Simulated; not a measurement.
**BaTaCuO5 under changes of volume**

One of the cells (16.604 Å³/atom); the others are scaled copies at fixed shape and fractional positions:

```
Ta Ba Cu O
1.0
     3.80533    0.00000    0.00000
     0.00000    3.80533    0.00000
     0.00000    0.00000    9.17285
Ta Ba Cu O
1 1 1 5
Direct
  0.00000 0.00000 0.70839
  0.50000 0.50000 0.02930
  0.00000 0.00000 0.27531
  0.00000 0.00000 0.91230
  0.00000 0.50000 0.23567
  0.50000 0.00000 0.23567
  0.00000 0.50000 0.66361
  0.50000 0.00000 0.66361
```

The cell comes from a database or a generator and needn't be the stable form of this composition.

| Quantity | Value |
| --- | --- |
| Program | unnamed code |
| Functional | PBE |
| Potentials or basis | built-in PAW |
| Cutoff | 420 eV (not typed: the program's choice for these potentials) |
| k mesh | 7 × 7 × 3 |
| Occupations | fermi-dirac, width 0.05 eV |
| Spin | no spin polarisation |

| volume (Å³/atom) | energy over the lowest point (meV/atom) | pressure (GPa) | largest force (eV/Å) |
| --- | --- | --- | --- |
| 15.607 | ? | ? | ? |
| 15.939 | 5.36 | 4.0 | 0.586 |
| 16.271 | 0.00 | 1.2 | 0.153 |
| 16.604 | 0.27 | -1.4 | 0.271 |
| 16.936 | 5.53 | -3.7 | 0.621 |
| 17.268 | 15.30 | -5.7 | 0.967 |
| 17.600 | 29.11 | -7.6 | 1.288 |

**Question.** What does the run at 15.607 Å³/atom give?

**Answer.** Energy over the lowest point 16.91 meV/atom; pressure 7.2 GPa; largest force 1.053 eV/Å.

Worked out: A Birch-Murnaghan fit of order 3 (a polynomial in V^(-2/3)) to the other rows has its minimum at 16.42 Å³/atom with B0 = V·E''(V) = 127 GPa and B' = 4.4 at fixed shape and positions, which overstates the stiffness. It gives 16.95 meV/atom at 15.607 Å³/atom, against the run's 16.91, and -dE/dV = 7.2 GPa, against 7.2.

Energies are extrapolated to zero smearing.

Caveats: the run has no spin polarisation; forces of over 1 eV/Å show positions far from the minimum, so gaps and moduli don't describe the material at rest (some runs).

Run times: 7 timed runs behind this (PBE single point; inputs of 8 atoms) took 4 to 4.3 s of wall time each (median 4.1 s), on 4 threads of Arm Neoverse V1. Launch command: `dft run input.yaml --threads 4 --pin off --max-ram 10240MiB --backend cpu --events-out ev --progress --plain --runs-dir out`. The hosts were shared, and the program was a development build.
